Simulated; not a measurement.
# AlGaH (quartet): PBE, r2SCAN, PBE0, B3LYP, wB97X-V, wB97M-V over vertical spin and charge gaps, cc-pVDZ, part 2 of 3

Gaussian basis; cc-pVDZ, all electrons in the functionals.

## Step 15: PBE0, charge 1, triplet

in.yaml

```yaml
crystal:
  periodic: [false, false, false]
  atoms:
    - {symbol: Al, position_ang: [0.000000, 0.000000, 0.253900]}
    - {symbol: Ga, position_ang: [0.000000, 0.000000, -2.089700]}
    - {symbol: H, position_ang: [0.000000, 0.000000, 1.835800]}
basis:
  gaussian: {orbitals: cc-pVDZ}
total_charge: 1
magnetization: {spin_polarized: true, initial_magnetization: 2}
hamiltonian: {xc: {name: PBE0}}
output: {forces: true, orbitals: {seedname: orbitals}}
```

On the command line:

```bash
$ dft run in.yaml --threads 1 --pin off --events-out ev --progress --plain --max-ram 4096MiB --backend cpu
```

The log of the run:

```text
Functional definition: PBE0
  name "PBE0"
  cite "Adamo & Barone, J. Chem. Phys. 110, 6158 (1999) doi:10.1063/1.478522"
  cite "Perdew, Burke & Ernzerhof, Phys. Rev. Lett. 77, 3865 (1996) doi:10.1103/PhysRevLett.77.3865"
  parent pbe
  parameter a = 0.25
  parameter kappa = 0.804
  parameter beta = 0.06672455060314922
  exchange = (1 - a)*pbe_x(kappa = kappa, mu = beta*pi^2/3) + a*exact_x
  correlation = pbe_c(beta = beta)
548 factors; integrals over basis functions are off by at most 1.0e-3 eV
mean field evaluation 1: about -58969.8828 eV, gradient 8.1e0 eV
mean field evaluation 2: about -58969.9729 eV, gradient 7.4e0 eV
mean field evaluation 4: about -58970.7425 eV, gradient 3.2e-1 eV
mean field evaluation 8: about -58970.7587 eV, gradient 2.6e-2 eV
mean field evaluation 16: about -58970.7587 eV, gradient 2.8e-5 eV
mean field -58970.75871492 eV, -2167.1354109573 hartree, gradient 6.4e-6 eV, S^2 2.006665; 1 other end points of the search recorded, 0 dependent functions left out
the calculation of the forces begins
reference -58970.75874448 eV, -2167.1354120437 hartree; 23, 21 occupied and 27, 29 virtual orbitals, 548 factors
Total energy: -58970.75874448 eV, -2167.1354120437 hartree
Atom 0 at     0.000000     0.000000     0.253900 Å, force     0.000000     0.000000     1.576214 eV/Å
Atom 1 at     0.000000     0.000000    -2.089700 Å, force    -0.000000    -0.000000    -1.578371 eV/Å
Atom 2 at     0.000000     0.000000     1.835800 Å, force    -0.000000    -0.000000     0.002158 eV/Å
Dipole moment:     0.000000    -0.000000     0.421725 e Å
```

Run time: 2.7 s. Hardware: 1 thread of AMD EPYC 7R13, shared host.

From the report: ⟨S²⟩ of the determinant 2.007 (pure triplet: 2.00).

From charge 0, quartet: +7.035 eV.

The fields below are evaluated on a grid from the run's orbitals.

Frontier orbitals at PBE0/cc-pVDZ (alpha spin), with the share of their density that lies nearest to each atom:

```tsv
orbital	energy (eV)	lies on
HOMO	-10.73	Ga2 53 %; Al1 44 %
LUMO	-8.90	Ga2 54 %; Al1 42 %
```

ELF in a plane through or near 3 of the atoms.

Ten even steps from ' ' (0.00) to '@' (1.00):
```
                ........::::..                          
          ....::::::--====++==..                        
        ..--==++++++++**####**--..                      
      ..==**##********##%%%%##==::::....                
    ..--++####******##%%%%%%##==--------::              
    ::**##**++====++##%%@@%%##++++++##%%##==..          
    ++%%##==--::::--**%%%%++--::++%%@@@@@@%%++          
  ..##%%**--..::::..++%%##      --%%@@@@@@@@%%..        
  ::%%%%++::::****----##==::##==..##@@@@@@@@@@--        
  ::%%%%++..==--++++::**--**####..**@@@@@@@@@@==        
  ::%%%%++..==--==++::**--**##%%..**@@@@@@@@@@==        
  ::%%%%++::::##**----##==::##++..##@@@@@@@@@@--        
  ..##%%**--::::::::++%%##....  --%%@@@@@@@@%%..        
    ++%%##==--::::--**%%%%++----++%%@@@@@@%%++          
    ::**##**++====++##%%@@%%##++++++##%%##==..          
      --++####******##%%%%%%##==--------::              
      ..==************##%%%%##==::::......              
        ..--==++++++++**####**--..                      
          ....::::::--==++++==..                        
                ........::::..                          
```
The map spans 9.4 Å across and 5.2 Å up, centred on the molecule. Atoms in the plane (x, y in Å): Al1 (0.3, 0.0), Ga2 (-2.1, 0.0), H3 (1.8, 0.0).

On the surface of density 0.002 e/bohr³ the electrostatic potential runs from 4.36 to 8.65 V.

The spin density lies nearest to Ga2 56 %; Al1 35 %; H3 8 %.

## Step 16: PBE0, charge 1, quintet

in.yaml: that of step 15 with these lines changed.

```diff
@@ -9,3 +9,3 @@
 total_charge: 1
-magnetization: {spin_polarized: true, initial_magnetization: 2}
+magnetization: {spin_polarized: true, initial_magnetization: 4}
 hamiltonian: {xc: {name: PBE0}}
```

Same command.

The log of the run:

```text
Functional definition: PBE0
  name "PBE0"
  cite "Adamo & Barone, J. Chem. Phys. 110, 6158 (1999) doi:10.1063/1.478522"
  cite "Perdew, Burke & Ernzerhof, Phys. Rev. Lett. 77, 3865 (1996) doi:10.1103/PhysRevLett.77.3865"
  parent pbe
  parameter a = 0.25
  parameter kappa = 0.804
  parameter beta = 0.06672455060314922
  exchange = (1 - a)*pbe_x(kappa = kappa, mu = beta*pi^2/3) + a*exact_x
  correlation = pbe_c(beta = beta)
548 factors; integrals over basis functions are off by at most 1.0e-3 eV
mean field evaluation 1: about -58965.6510 eV, gradient 6.4e0 eV
mean field evaluation 2: about -58965.8492 eV, gradient 5.4e0 eV
mean field evaluation 4: about -58966.2084 eV, gradient 4.3e-1 eV
mean field evaluation 8: about -58966.2683 eV, gradient 4.6e-1 eV
mean field evaluation 16: about -58966.2803 eV, gradient 1.2e-4 eV
mean field -58966.28030035 eV, -2166.9708322576 hartree, gradient 1.7e-5 eV, S^2 6.005592; 2 other end points of the search recorded, 0 dependent functions left out
the calculation of the forces begins
reference -58966.28032888 eV, -2166.9708333061 hartree; 24, 20 occupied and 26, 30 virtual orbitals, 548 factors
Total energy: -58966.28032888 eV, -2166.9708333061 hartree
Atom 0 at     0.000000     0.000000     0.253900 Å, force    -0.000000    -0.000000    -0.501963 eV/Å
Atom 1 at     0.000000     0.000000    -2.089700 Å, force     0.000000    -0.000000    -0.696023 eV/Å
Atom 2 at     0.000000     0.000000     1.835800 Å, force     0.000000     0.000000     1.197987 eV/Å
Dipole moment:     0.000000    -0.000000     0.755341 e Å
```

Run time: 2.5 s. Hardware: 1 thread of AMD EPYC 7R13, shared host.

From the report: ⟨S²⟩ of the determinant 6.006 (pure quintet: 6.00).

From charge 0, quartet: +11.513 eV.

## Step 17: B3LYP, charge 0, quartet

in.yaml

```yaml
crystal:
  periodic: [false, false, false]
  atoms:
    - {symbol: Al, position_ang: [0.000000, 0.000000, 0.253900]}
    - {symbol: Ga, position_ang: [0.000000, 0.000000, -2.089700]}
    - {symbol: H, position_ang: [0.000000, 0.000000, 1.835800]}
basis:
  gaussian: {orbitals: cc-pVDZ}
magnetization: {spin_polarized: true, initial_magnetization: 3}
hamiltonian: {xc: {name: B3LYP}}
```

Launched as before.

The log of the run, shortened:

```text
Functional definition: B3LYP
  name "B3LYP"
  cite "Stephens, Devlin, Chabalowski & Frisch, J. Phys. Chem. 98, 11623 (1994) doi:10.1021/j100096a001"
  cite "Becke, Phys. Rev. A 38, 3098 (1988) doi:10.1103/PhysRevA.38.3098"
  cite "Lee, Yang & Parr, Phys. Rev. B 37, 785 (1988) doi:10.1103/PhysRevB.37.785"
  cite "Vosko, Wilk & Nusair, Can. J. Phys. 58, 1200 (1980) doi:10.1139/p80-159"
[...]
548 factors; integrals over basis functions are off by at most 1.0e-3 eV
[...]
mean field -58989.59388633 eV, -2167.8275907400 hartree, gradient 4.0e-5 eV, S^2 3.753221; 0 other end points of the search recorded, 0 dependent functions left out
reference -58989.59408916 eV, -2167.8275981938 hartree; 24, 21 occupied and 26, 29 virtual orbitals, 548 factors
Total energy: -58989.59408916 eV, -2167.8275981938 hartree
```

It took 2.5 s on 1 thread of AMD EPYC 7R13, shared host.

From the report: ⟨S²⟩ of the determinant 3.753 (pure quartet: 3.75).

## Step 18: B3LYP, charge 0, doublet

in.yaml: that of step 17 with these lines changed.

```diff
@@ -8,3 +8,3 @@
   gaussian: {orbitals: cc-pVDZ}
-magnetization: {spin_polarized: true, initial_magnetization: 3}
+magnetization: {spin_polarized: true, initial_magnetization: 1}
 hamiltonian: {xc: {name: B3LYP}}
```

The command is unchanged.

The log of the run, shortened:

```text
Functional definition: B3LYP
  name "B3LYP"
  cite "Stephens, Devlin, Chabalowski & Frisch, J. Phys. Chem. 98, 11623 (1994) doi:10.1021/j100096a001"
  cite "Becke, Phys. Rev. A 38, 3098 (1988) doi:10.1103/PhysRevA.38.3098"
  cite "Lee, Yang & Parr, Phys. Rev. B 37, 785 (1988) doi:10.1103/PhysRevB.37.785"
  cite "Vosko, Wilk & Nusair, Can. J. Phys. 58, 1200 (1980) doi:10.1139/p80-159"
[...]
548 factors; integrals over basis functions are off by at most 1.0e-3 eV
[...]
mean field -58990.14019926 eV, -2167.8476673697 hartree, gradient 9.8e-6 eV, S^2 0.753439; 3 other end points of the search recorded, 0 dependent functions left out
reference -58990.14040187 eV, -2167.8476748154 hartree; 23, 22 occupied and 27, 28 virtual orbitals, 548 factors
Total energy: -58990.14040187 eV, -2167.8476748154 hartree
```

Wall time 4.5 s (1 thread of AMD EPYC 7R13, shared host).

From the report: ⟨S²⟩ of the determinant 0.753 (pure doublet: 0.75).

From charge 0, quartet: -0.546 eV.

## Step 19: B3LYP, charge 0, sextet

in.yaml: that of step 18 with these lines changed.

```diff
@@ -8,3 +8,3 @@
   gaussian: {orbitals: cc-pVDZ}
-magnetization: {spin_polarized: true, initial_magnetization: 1}
+magnetization: {spin_polarized: true, initial_magnetization: 5}
 hamiltonian: {xc: {name: B3LYP}}
```

Same command.

The log of the run, shortened:

```text
Functional definition: B3LYP
  name "B3LYP"
  cite "Stephens, Devlin, Chabalowski & Frisch, J. Phys. Chem. 98, 11623 (1994) doi:10.1021/j100096a001"
  cite "Becke, Phys. Rev. A 38, 3098 (1988) doi:10.1103/PhysRevA.38.3098"
  cite "Lee, Yang & Parr, Phys. Rev. B 37, 785 (1988) doi:10.1103/PhysRevB.37.785"
  cite "Vosko, Wilk & Nusair, Can. J. Phys. 58, 1200 (1980) doi:10.1139/p80-159"
[...]
548 factors; integrals over basis functions are off by at most 1.0e-3 eV
[...]
mean field -58982.81107727 eV, -2167.5783271044 hartree, gradient 1.6e-5 eV, S^2 8.753025; 9 other end points of the search recorded, 0 dependent functions left out
reference -58982.81127241 eV, -2167.5783342757 hartree; 25, 20 occupied and 25, 30 virtual orbitals, 548 factors
Total energy: -58982.81127241 eV, -2167.5783342757 hartree
```

It took 8.5 s on 1 thread of AMD EPYC 7R13, shared host.

From the report: ⟨S²⟩ of the determinant 8.753 (pure sextet: 8.75).

From charge 0, quartet: +6.783 eV.

## Step 20: B3LYP, charge 1, triplet

in.yaml: that of step 19 with these lines changed.

```diff
@@ -8,3 +8,4 @@
   gaussian: {orbitals: cc-pVDZ}
-magnetization: {spin_polarized: true, initial_magnetization: 5}
+total_charge: 1
+magnetization: {spin_polarized: true, initial_magnetization: 2}
 hamiltonian: {xc: {name: B3LYP}}
```

Launched as before.

The log of the run, shortened:

```text
Functional definition: B3LYP
  name "B3LYP"
  cite "Stephens, Devlin, Chabalowski & Frisch, J. Phys. Chem. 98, 11623 (1994) doi:10.1021/j100096a001"
  cite "Becke, Phys. Rev. A 38, 3098 (1988) doi:10.1103/PhysRevA.38.3098"
  cite "Lee, Yang & Parr, Phys. Rev. B 37, 785 (1988) doi:10.1103/PhysRevB.37.785"
  cite "Vosko, Wilk & Nusair, Can. J. Phys. 58, 1200 (1980) doi:10.1139/p80-159"
[...]
548 factors; integrals over basis functions are off by at most 1.0e-3 eV
[...]
mean field -58982.68091687 eV, -2167.5735437981 hartree, gradient 6.8e-6 eV, S^2 2.005317; 1 other end points of the search recorded, 0 dependent functions left out
reference -58982.68112461 eV, -2167.5735514323 hartree; 23, 21 occupied and 27, 29 virtual orbitals, 548 factors
Total energy: -58982.68112461 eV, -2167.5735514323 hartree
```

It took 2.4 s on 1 thread of AMD EPYC 7R13, shared host.

From the report: ⟨S²⟩ of the determinant 2.005 (pure triplet: 2.00).

From charge 0, quartet: +6.913 eV.

## Step 21: B3LYP, charge 1, quintet

in.yaml: that of step 20 with these lines changed.

```diff
@@ -9,3 +9,3 @@
 total_charge: 1
-magnetization: {spin_polarized: true, initial_magnetization: 2}
+magnetization: {spin_polarized: true, initial_magnetization: 4}
 hamiltonian: {xc: {name: B3LYP}}
```

The command is unchanged.

The log of the run, shortened:

```text
Functional definition: B3LYP
  name "B3LYP"
  cite "Stephens, Devlin, Chabalowski & Frisch, J. Phys. Chem. 98, 11623 (1994) doi:10.1021/j100096a001"
  cite "Becke, Phys. Rev. A 38, 3098 (1988) doi:10.1103/PhysRevA.38.3098"
  cite "Lee, Yang & Parr, Phys. Rev. B 37, 785 (1988) doi:10.1103/PhysRevB.37.785"
  cite "Vosko, Wilk & Nusair, Can. J. Phys. 58, 1200 (1980) doi:10.1139/p80-159"
[...]
548 factors; integrals over basis functions are off by at most 1.0e-3 eV
[...]
mean field -58977.90291857 eV, -2167.3979555991 hartree, gradient 5.7e-5 eV, S^2 6.004586; 2 other end points of the search recorded, 0 dependent functions left out
reference -58977.90311685 eV, -2167.3979628858 hartree; 24, 20 occupied and 26, 30 virtual orbitals, 548 factors
Total energy: -58977.90311685 eV, -2167.3979628858 hartree
```

Run time: 2 s. Hardware: 1 thread of AMD EPYC 7R13, shared host.

From the report: ⟨S²⟩ of the determinant 6.005 (pure quintet: 6.00).

From charge 0, quartet: +11.691 eV.

## Step 22: wB97X-V, charge 0, quartet

in.yaml: that of step 21 with these lines changed.

```diff
@@ -8,4 +8,3 @@
   gaussian: {orbitals: cc-pVDZ}
-total_charge: 1
-magnetization: {spin_polarized: true, initial_magnetization: 4}
-hamiltonian: {xc: {name: B3LYP}}
+magnetization: {spin_polarized: true, initial_magnetization: 3}
+hamiltonian: {xc: {name: wB97X-V}}
```

Launched as before.

The log of the run, shortened:

```text
Functional definition: wB97X-V
  name "wB97X-V"
  cite "Mardirossian & Head-Gordon, Phys. Chem. Chem. Phys. 16, 9904 (2014) doi:10.1039/C3CP54374A"
  cite "Becke, J. Chem. Phys. 107, 8554 (1997) doi:10.1063/1.475007"
  cite "Vydrov & Van Voorhis, J. Chem. Phys. 133, 244103 (2010) doi:10.1063/1.3521275"
[...]
      + integral(e_c_pw_opposite_spin*poly(b97_u_opposite, cos0, cos1)) + vv10(b, c)
548 factors; integrals over basis functions are off by at most 1.0e-3 eV
167 factors; integrals over basis functions are off by at most 1.5e-5 eV
[...]
mean field -58981.16959146 eV, -2167.5180036136 hartree, gradient 1.8e-5 eV, S^2 3.758232; 1 other end points of the search recorded, 0 dependent functions left out
reference -58981.16959286 eV, -2167.5180036648 hartree; 24, 21 occupied and 26, 29 virtual orbitals, 548 factors
Total energy: -58981.16959286 eV, -2167.5180036648 hartree
```

It took 10 s on 1 thread of AMD EPYC 7R13, shared host.

From the report: ⟨S²⟩ of the determinant 3.758 (pure quartet: 3.75).

## Step 23: wB97X-V, charge 1, quintet

in.yaml: that of step 22 with these lines changed.

```diff
@@ -8,3 +8,4 @@
   gaussian: {orbitals: cc-pVDZ}
-magnetization: {spin_polarized: true, initial_magnetization: 3}
+total_charge: 1
+magnetization: {spin_polarized: true, initial_magnetization: 4}
 hamiltonian: {xc: {name: wB97X-V}}
```

Launched as before.

The log of the run, shortened:

```text
Functional definition: wB97X-V
  name "wB97X-V"
  cite "Mardirossian & Head-Gordon, Phys. Chem. Chem. Phys. 16, 9904 (2014) doi:10.1039/C3CP54374A"
  cite "Becke, J. Chem. Phys. 107, 8554 (1997) doi:10.1063/1.475007"
  cite "Vydrov & Van Voorhis, J. Chem. Phys. 133, 244103 (2010) doi:10.1063/1.3521275"
[...]
      + integral(e_c_pw_opposite_spin*poly(b97_u_opposite, cos0, cos1)) + vv10(b, c)
548 factors; integrals over basis functions are off by at most 1.0e-3 eV
167 factors; integrals over basis functions are off by at most 1.5e-5 eV
[...]
mean field -58969.44939232 eV, -2167.0872942392 hartree, gradient 8.4e-5 eV, S^2 6.009075; 2 other end points of the search recorded, 0 dependent functions left out
reference -58969.44939414 eV, -2167.0872943064 hartree; 24, 20 occupied and 26, 30 virtual orbitals, 548 factors
Total energy: -58969.44939414 eV, -2167.0872943064 hartree
```

Run time: 7 s. Hardware: 1 thread of AMD EPYC 7R13, shared host.

From the report: ⟨S²⟩ of the determinant 6.009 (pure quintet: 6.00).

From charge 0, quartet: +11.720 eV.

## Step 24: wB97M-V, charge 0, quartet

in.yaml: that of step 23 with these lines changed.

```diff
@@ -8,4 +8,4 @@
   gaussian: {orbitals: cc-pVDZ}
-total_charge: 1
-magnetization: {spin_polarized: true, initial_magnetization: 4}
-hamiltonian: {xc: {name: wB97X-V}}
+magnetization: {spin_polarized: true, initial_magnetization: 3}
+hamiltonian: {xc: {name: wB97M-V}}
+output: {orbitals: {seedname: orbitals}}
```

Same command.

The log of the run, shortened:

```text
Functional definition: wB97M-V
  name "wB97M-V"
  cite "Mardirossian & Head-Gordon, J. Chem. Phys. 144, 214110 (2016) doi:10.1063/1.4952647"
  cite "Becke, J. Chem. Phys. 107, 8554 (1997) doi:10.1063/1.475007"
  cite "Vydrov & Van Voorhis, J. Chem. Phys. 133, 244103 (2010) doi:10.1063/1.3521275"
  # Of w^i u^j: cxij and so on, Table III.
[...]
  gx(w, u) = 1 - cx + cx01*u + cx10*w
[...]
548 factors; integrals over basis functions are off by at most 1.0e-3 eV
167 factors; integrals over basis functions are off by at most 1.5e-5 eV
[...]
mean field -58984.10135449 eV, -2167.6257439175 hartree, gradient 8.1e-5 eV, S^2 3.755759; 0 other end points of the search recorded, 0 dependent functions left out
reference -58984.10138908 eV, -2167.6257451889 hartree; 24, 21 occupied and 26, 29 virtual orbitals, 548 factors
Total energy: -58984.10138908 eV, -2167.6257451889 hartree
```

Wall time 9 s (1 thread of AMD EPYC 7R13, shared host).

From the report: ⟨S²⟩ of the determinant 3.756 (pure quartet: 3.75).

## Step 25: wB97M-V, charge 0, doublet

in.yaml: that of step 24 with these lines changed.

```diff
@@ -8,3 +8,3 @@
   gaussian: {orbitals: cc-pVDZ}
-magnetization: {spin_polarized: true, initial_magnetization: 3}
+magnetization: {spin_polarized: true, initial_magnetization: 1}
 hamiltonian: {xc: {name: wB97M-V}}
```

Launched as before.

The log of the run, shortened:

```text
Functional definition: wB97M-V
  name "wB97M-V"
  cite "Mardirossian & Head-Gordon, J. Chem. Phys. 144, 214110 (2016) doi:10.1063/1.4952647"
  cite "Becke, J. Chem. Phys. 107, 8554 (1997) doi:10.1063/1.475007"
  cite "Vydrov & Van Voorhis, J. Chem. Phys. 133, 244103 (2010) doi:10.1063/1.3521275"
  # Of w^i u^j: cxij and so on, Table III.
[...]
  gx(w, u) = 1 - cx + cx01*u + cx10*w
[...]
548 factors; integrals over basis functions are off by at most 1.0e-3 eV
167 factors; integrals over basis functions are off by at most 1.5e-5 eV
[...]
mean field -58984.72376249 eV, -2167.6486169897 hartree, gradient 2.2e-5 eV, S^2 0.751546; 2 other end points of the search recorded, 0 dependent functions left out
reference -58984.72379937 eV, -2167.6486183451 hartree; 23, 22 occupied and 27, 28 virtual orbitals, 548 factors
Total energy: -58984.72379937 eV, -2167.6486183451 hartree
```

Wall time 15 s (1 thread of AMD EPYC 7R13, shared host).

From the report: ⟨S²⟩ of the determinant 0.752 (pure doublet: 0.75).

From charge 0, quartet: -0.622 eV.

## Step 26: wB97M-V, charge 0, sextet

in.yaml: that of step 25 with these lines changed.

```diff
@@ -8,3 +8,3 @@
   gaussian: {orbitals: cc-pVDZ}
-magnetization: {spin_polarized: true, initial_magnetization: 1}
+magnetization: {spin_polarized: true, initial_magnetization: 5}
 hamiltonian: {xc: {name: wB97M-V}}
```

The command is unchanged.

The log of the run, shortened:

```text
Functional definition: wB97M-V
  name "wB97M-V"
  cite "Mardirossian & Head-Gordon, J. Chem. Phys. 144, 214110 (2016) doi:10.1063/1.4952647"
  cite "Becke, J. Chem. Phys. 107, 8554 (1997) doi:10.1063/1.475007"
  cite "Vydrov & Van Voorhis, J. Chem. Phys. 133, 244103 (2010) doi:10.1063/1.3521275"
  # Of w^i u^j: cxij and so on, Table III.
[...]
  gx(w, u) = 1 - cx + cx01*u + cx10*w
[...]
548 factors; integrals over basis functions are off by at most 1.0e-3 eV
167 factors; integrals over basis functions are off by at most 1.5e-5 eV
[...]
mean field -58977.34143329 eV, -2167.3773213955 hartree, gradient 1.8e-5 eV, S^2 8.754608; 6 other end points of the search recorded, 0 dependent functions left out
reference -58977.34146673 eV, -2167.3773226245 hartree; 25, 20 occupied and 25, 30 virtual orbitals, 548 factors
Total energy: -58977.34146673 eV, -2167.3773226245 hartree
```

It took 23 s on 1 thread of AMD EPYC 7R13, shared host.

From the report: ⟨S²⟩ of the determinant 8.755 (pure sextet: 8.75).

From charge 0, quartet: +6.760 eV.

[end of part 2 of 3]
